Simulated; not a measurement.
# CoW3: a frozen normal mode, part 2 of 3

This session takes CoW3 and sets out to trace the energy along mode 9.

DFT PBEsol, scalar-relativistic, plane waves, PAW. The steps go on from the part before.

### 9 At x = 0.125 Å

input.yaml reads:

```yaml
crystal:
  lattice:
    - [3.8582449768, 0.0, 0.0]
    - [0.0, 3.8582449768, 0.0]
    - [0.0, 0.0, 7.7164899537]
  atoms:
    - { symbol: Co, position: [-2.6683e-06, 0.0, 0.5] }
    - { symbol: Co, position: [-2.6683e-06, 0.0, 0.0] }
    - { symbol: W, position: [-5.256e-07, 0.5, 0.25] }
    - { symbol: W, position: [-5.256e-07, 0.5, 0.75] }
    - { symbol: W, position: [0.5323981501, 0.0, 0.25] }
    - { symbol: W, position: [0.5323981501, 0.0, 0.75] }
    - { symbol: W, position: [0.4676032309, 0.5, 0.5] }
    - { symbol: W, position: [0.4676032309, 0.5, 0.0] }
basis:
  ecutwfc: 420
kpoints:
  mp_grid: { grid: [12, 12, 6] }
hamiltonian:
  xc: pbesol
scf:
  occupations: { method: gaussian, width: 0.15 }
output:
  forces: true
  stress: true
  eigenvalues: true
  write_density: true
  write_potential: true
  elf: true
  volumetric_format: npy
```

Started as:

```
> dft run input.yaml --threads 2 --pin off --max-ram 5120MiB --backend cpu --events-out ev --progress --plain --runs-dir out
```

The log of the run:

```text
Warning: RAYON_NUM_THREADS=2 ignored (pool sized by the plan → 2); use --threads N
Engine: dft, x86_64-unknown-linux-gnu
Pseudopotentials: kind: paw
Pseudopotential: Co, paw, valence charge 17, recommended cutoff 420 eV (normal), Co.paw
Pseudopotential: W, paw, valence charge 14, recommended cutoff 420 eV (normal), W.paw
Functional definition: PBEsol
  exchange = pbesol_x
  correlation = pbesol_c
Crystal: 8 atoms, lattice volume = 114.868 Å³
Basis set: ecut = 420 eV, 2281 PW (Γ), exchange–correlation on 54×54×108 points (8 copies of the dense FFT grid, shifted against one another)
Bands: 71, of which v1, the nominal top of the filled ones, is band 59 counted from 1 (58 counted from 0)
Symmetry: 8 space group operations
Space group: P-4m2 (ITA 115), of the structure as read, at distance tolerance 4.9e-5 Å
k-points: 196 of 864 (time reversal used)
Non-local potential: Co, projectors of the file, l = 0: 3, l = 1: 2, l = 2: 3, l = 3: 1
Non-local potential: W, projectors of the file, l = 0: 3, l = 1: 2, l = 2: 2, l = 3: 1
PAW form: soft (Blöchl's): semilocal exchange-correlation on the pseudo side does not see the compensation charge
PAW frozen core: Co, regenerated for the run's functional, and the local potential with it (the file was generated under x = pbe(κ = 0.804, μ = 0.2195149727645171), c = pbe(β = 0.06672455060314922))
PAW frozen core: W, regenerated for the run's functional, and the local potential with it (the file was generated under x = pbe(κ = 0.804, μ = 0.2195149727645171), c = pbe(β = 0.06672455060314922))
PAW one-centre angular grid: Co, 590 points (default); XC on 64 Gauss nodes
PAW one-centre angular grid: W, 590 points (default); XC on 64 Gauss nodes
Initial density: superposition of atomic densities (neutral atoms: chi_scale 0, normalization atom), corrected by the library's trained network
Initial wavefunctions: pseudopotential atomic-orbital guess
Functional: x = pbesol(κ = 0.804, μ = 0.12345679012345678), c = pbesol(β = 0.046)
SCF iter   1: F=—  HF=-71723.154742 eV  |F-HF|=—  |Δ(HF+E_count)|=         —  Δρ=5.38e-2  dr2=2.91e0  ethr=1.77e-3  ⟨swp⟩=4.9  Hψ=45656  notcnv=0
preconditioner: auto → Kerker (q_TF=auto, 2.741 Å⁻¹)  [metal: Δε(μ)=0.003 eV  Ē_g=4.637 eV  σ=0.150 eV  W_gap=0.01  n_scr=38 (ndim 8)  ℏωp=25.5 eV  f_vac=0.000  D(μ)=9.26/eV (n_scr^D=116)]
SCF iter   2: F=—  HF=-71723.053975 eV  |F-HF|=—  |Δ(HF+E_count)|=   1.01e-1  Δρ=2.14e-2  dr2=5.47e-1  ethr=1.77e-3  ⟨swp⟩=2.0  Hψ=17089  notcnv=0  defer=529
SCF iter   3: F=—  HF=-71723.029545 eV  |F-HF|=—  |Δ(HF+E_count)|=   2.44e-2  Δρ=3.24e-3  dr2=1.94e-2  ethr=4.64e-4  ⟨swp⟩=1.1  Hψ=13129  notcnv=0  defer=529
SCF iter   4: F=—  HF=-71723.028703 eV  |F-HF|=—  |Δ(HF+E_count)|=   8.42e-4  Δρ=7.19e-4  dr2=2.95e-4  ethr=1.64e-5  ⟨swp⟩=1.9  Hψ=14306  notcnv=0  defer=529
SCF iter   5: F=—  HF=-71723.028680 eV  |F-HF|=—  |Δ(HF+E_count)|=   2.32e-5  Δρ=3.01e-4  dr2=1.01e-4  ethr=2.50e-7  ⟨swp⟩=2.1  Hψ=24176  notcnv=0  defer=529
SCF iter   6: F=—  HF=-71723.028671 eV  |F-HF|=—  |Δ(HF+E_count)|=   9.34e-6  Δρ=8.71e-5  dr2=9.92e-6  ethr=8.60e-8  ⟨swp⟩=1.0  Hψ=13109  notcnv=0  defer=529
SCF iter   7: F=—  HF=-71723.028653 eV  |F-HF|=—  |Δ(HF+E_count)|=   1.81e-5  Δρ=1.03e-5  dr2=1.12e-7  ethr=8.41e-9  ⟨swp⟩=1.0  Hψ=13278  notcnv=0  defer=545
SCF iter   8: F=-71723.028653 eV  HF=-71723.028653 eV  |F-HF|=3.90e-9  |Δ(HF+E_count)|=   1.35e-8  Δρ=3.24e-6  dr2=4.26e-9  ethr=8.47e-11  ⟨swp⟩=13.3  Hψ=89681  notcnv=0
SCF 1 converged in 8 iterations: F = -71723.028653 eV  dr2 = 4.26e-9
SCF converged after 8 iterations
Free energy (F): -71723.028653 eV
Harris-Foulkes:  -71723.028653 eV  (|F-HF|=3.90e-9)
Internal energy: -71722.926001 eV  (E = F + TS)
E sigma→0 (E₀):  -71722.977327 eV
Entropy (-TS):   -0.102652 eV (-12.831 meV/atom)
Fermi energy:    21.674335 eV
--- Per-component energies (eV) ---
  E_band       = -895.332225
  E_kinetic    = 3619.901596
  E_local      = -9837.686897  (includes V_loc(G=0)·N_el)
  E_nonlocal   = 930.046809
  E_hartree    = 3985.256488
  E_xc         = -1909.619969
  E_vxc        = -1844.677389  (∫ρ·V_xc dr)
  E_paw        = -53579.803268  (= ΣΔE_a)
  E_vpaw       = -1733.427908  (= ΣTr[D̂ρ^β])
  E_aug_tail   = -0.000253  (compensation charges beyond the density's cutoff)
  E_ewald      = -14932.728099
  E_core_change = 1.707592  (= ΣΔE_core)
  E_smearing   = -0.102652  (= −TS)
  E_closure    = -0.000000  (closes the sum)
  Σ components = -71723.028653   (vs F -71723.028653, Δ=0.00e0)
--- Forces (eV/Å), atoms counted from 1 ---
  atom   1  Co     0.00010396     0.00000000    -0.00000000
  atom   2  Co     0.00010396     0.00000000    -0.00000000
  atom   3  W      0.00010603     0.00000000     0.00000000
  atom   4  W      0.00010603    -0.00000000     0.00000000
  atom   5  W     -1.58174129    -0.00000000     0.00000000
  atom   6  W     -1.58174129    -0.00000000     0.00000000
  atom   7  W      1.58153312    -0.00000000    -0.00000000
  atom   8  W      1.58153312    -0.00000000    -0.00000000
  max |Σ_I F_I| component: 3.66e-6 eV/Å
--- Stress (GPa, compression-positive) ---
        0.977922      -0.000000       0.000000
       -0.000000       2.136343       0.000000
        0.000000       0.000000       2.136179
  P = ⅓ Tr σ = 1.7501 GPa (17.501 kbar)
--- Band table (eV; the first three rows and the last of 196) ---
  k-point 0: bands = ["-72.6898", "-72.6898", "-51.8493", "-51.7809", "-51.7345", "-51.6743", "-51.6339", "-51.6258", "-36.1119", "-36.1118", "-36.1007", "-36.1006", "-36.1006", "-36.1005", "-16.6510", "-16.6510", "-16.6318", "-16.4785", "-16.4487", "-16.1858", "-16.1087", "-16.0330", "-16.0293", "-15.9321", "-15.8989", "-15.8989", "-15.8053", "-15.5821", "-15.5695", "-15.4784", "-15.4784", "-15.4562", "12.5127", "15.2116", "15.3234", "16.0068", "16.5462", "16.6278", "17.1174", "17.1484", "17.1666", "17.1666", "18.1943", "18.2428", "18.8688", "19.2872", "19.3202", "19.6653", "19.6997", "20.4845", "20.4845", "20.5527", "20.6078", "21.5454", "22.0100", "22.0249", "22.0466", "22.1299", "22.3519", "22.6929", "23.2434", "23.7305", "23.7401", "24.5058", "24.5058", "24.5392", "24.7052", "24.7259", "24.8758", "24.8758", "25.7906"]
  k-point 1: bands = ["-72.6898", "-72.6898", "-51.8463", "-51.7902", "-51.7255", "-51.6764", "-51.6336", "-51.6266", "-36.1119", "-36.1118", "-36.1007", "-36.1006", "-36.1006", "-36.1005", "-16.6466", "-16.6406", "-16.6106", "-16.4963", "-16.4676", "-16.2604", "-16.1047", "-16.0179", "-15.9514", "-15.9404", "-15.9042", "-15.8849", "-15.8062", "-15.5721", "-15.5641", "-15.5025", "-15.4850", "-15.4619", "12.6212", "14.7792", "15.4020", "16.2437", "16.5870", "16.6945", "17.0143", "17.1210", "17.2550", "17.2747", "17.9965", "18.0702", "18.7966", "18.9330", "19.1510", "20.1115", "20.1845", "20.4150", "20.5279", "20.6440", "20.6499", "21.6020", "21.9035", "21.9365", "21.9688", "22.1264", "22.4617", "22.7637", "23.4349", "23.6990", "23.8557", "23.9383", "24.1870", "24.5185", "24.5299", "24.8077", "25.1541", "25.4406", "25.7406"]
  k-point 2: bands = ["-72.6898", "-72.6898", "-51.8378", "-51.8075", "-51.7091", "-51.6829", "-51.6326", "-51.6287", "-36.1119", "-36.1118", "-36.1006", "-36.1006", "-36.1006", "-36.1005", "-16.6246", "-16.6106", "-16.5573", "-16.5384", "-16.5131", "-16.3756", "-16.0702", "-15.9863", "-15.9836", "-15.9204", "-15.8656", "-15.8495", "-15.7746", "-15.5677", "-15.5487", "-15.5461", "-15.5029", "-15.4822", "12.9391", "14.0860", "15.6280", "16.2824", "16.6723", "16.8298", "16.9119", "17.2143", "17.5121", "17.5127", "17.6795", "17.6804", "18.2959", "18.4138", "19.5253", "20.2153", "20.6528", "20.6976", "20.7644", "20.7654", "20.9230", "21.5169", "21.6894", "21.7616", "22.1413", "22.3196", "22.3884", "22.8351", "22.9681", "23.3962", "23.7880", "23.8344", "24.3528", "24.5497", "24.9299", "24.9774", "25.0561", "25.6465", "25.6496"]
  k-point 195: bands = ["-72.6897", "-72.6897", "-51.7393", "-51.7393", "-51.7338", "-51.7338", "-51.6744", "-51.6744", "-36.1127", "-36.1127", "-36.1013", "-36.1013", "-36.1009", "-36.1009", "-16.8802", "-16.8802", "-16.5543", "-16.5543", "-16.3977", "-16.3977", "-16.3782", "-16.3782", "-15.7767", "-15.7767", "-15.6970", "-15.6970", "-15.6126", "-15.6126", "-15.4851", "-15.4851", "-15.4732", "-15.4732", "16.3063", "16.3063", "16.6241", "16.6241", "16.6897", "16.6897", "16.9482", "16.9482", "19.6973", "19.6973", "19.8058", "19.8058", "20.0907", "20.0907", "20.1966", "20.1966", "20.4054", "20.4054", "20.4903", "20.4903", "20.4943", "20.4943", "20.7796", "20.7796", "20.9078", "20.9078", "21.4193", "21.4193", "21.4769", "21.4769", "21.6738", "21.6738", "24.0941", "24.0941", "24.1422", "24.1422", "24.9702", "24.9702", "25.1385"]
```

Run time: 31 s. Hardware: 2 threads of AMD EPYC 9R45 (Zen 5), shared host; peak memory 1.3 GiB.

Density in a lattice plane of the grid's cell (edges 3.86 and 7.72 Å, at 0.000 of the third edge), which holds Co and W.

Ten even steps from '0' (0.19 e/Å³) to '9' (56.75 e/Å³):
```
210000000001
000000000000
000000000000
000000000000
000000000000
000000000000
000000000000
000000000000
210000000001
930000000003
210000000001
000000000000
000000000000
000000000000
000000000000
000000000000
000000000000
000000000000
210000000001
940000000004
```
Columns run along the first of these edges and rows up along the second, over one cell in 12 and 20 even steps from the bottom left corner. Atoms in the plane (fractional): Co at (1.00, 0.50), Co at (1.00, 0.00), W at (0.53, 0.25), W at (0.53, 0.75).

ELF in the same plane.

Values, 12 rows by 6 columns:
```
0.36 0.17 0.33 0.22 0.31 0.22
0.30 0.31 0.24 0.64 0.43 0.31
0.38 0.24 0.53 0.06 0.66 0.20
0.31 0.32 0.23 0.68 0.44 0.31
0.35 0.17 0.33 0.22 0.31 0.22
0.98 0.35 0.30 0.38 0.30 0.35
0.35 0.17 0.33 0.22 0.31 0.22
0.31 0.32 0.23 0.68 0.44 0.31
0.38 0.24 0.53 0.06 0.66 0.20
0.30 0.31 0.24 0.64 0.43 0.31
0.36 0.17 0.33 0.22 0.31 0.22
0.98 0.36 0.30 0.38 0.30 0.36
```
Columns run along the first of these edges and rows up along the second, over one cell in 6 and 12 even steps from the bottom left corner. Atoms in the plane (fractional): Co at (1.00, 0.50), Co at (1.00, 0.00), W at (0.53, 0.25), W at (0.53, 0.75).

Both are smooth fields of the valence electrons: close to the nuclei they are not physical.

The highest ELF values outside the cores: 0.49 between the atoms, 1.6 Å from W.

(Continued in part 3 of 3.)
